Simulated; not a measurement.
# AgRh: equation of state with PBEsol

The system is AgRh.

```
Ag Rh
1.0
     2.77759    0.00000    0.00000
    -1.38879    2.40546    0.00000
     0.00000    0.00000    4.80860
Ag Rh
1 1
Direct
  0.00000 0.00000 0.50000
  0.66667 0.33333 0.00000
```

The cell comes from a database or a generator and needn't be the stable form of this composition.

```yaml
Program: an electronic-structure code
Task: equation of state
Functional: PBEsol
Potentials_or_basis: built-in PAW
Cutoff: 420 eV
Density_cutoff: 1680 eV
k_mesh: 11 × 11 × 6
Occupations: fermi-dirac, width 0.05 eV
Spin: no spin polarisation
```

| Property | Result |
| --- | --- |
| Equilibrium volume | 15.03 Å³/atom (rough: see the caveat) |
| Bulk modulus at fixed shape and positions | 191 GPa (rough) |

Energy against volume, from the lowest point:
```tsv
volume (Å³/atom)	energy (meV/atom)
15.100	0.00
15.421	5.55
15.743	18.03
16.064	36.54
16.385	60.30
16.707	88.60
17.028	120.85
```

All runs of the series together: 29 s on 2 threads of Intel(R) Xeon(R) Processor @ 2.50GHz (Skylake/Cascade Lake), with other jobs on the host.

Caveat: the minimum lies near or beyond the end of the volumes run; the cell was scaled at fixed shape and fractional positions, which overstates the stiffness of a crystal with free parameters, most of all of layers and chains.
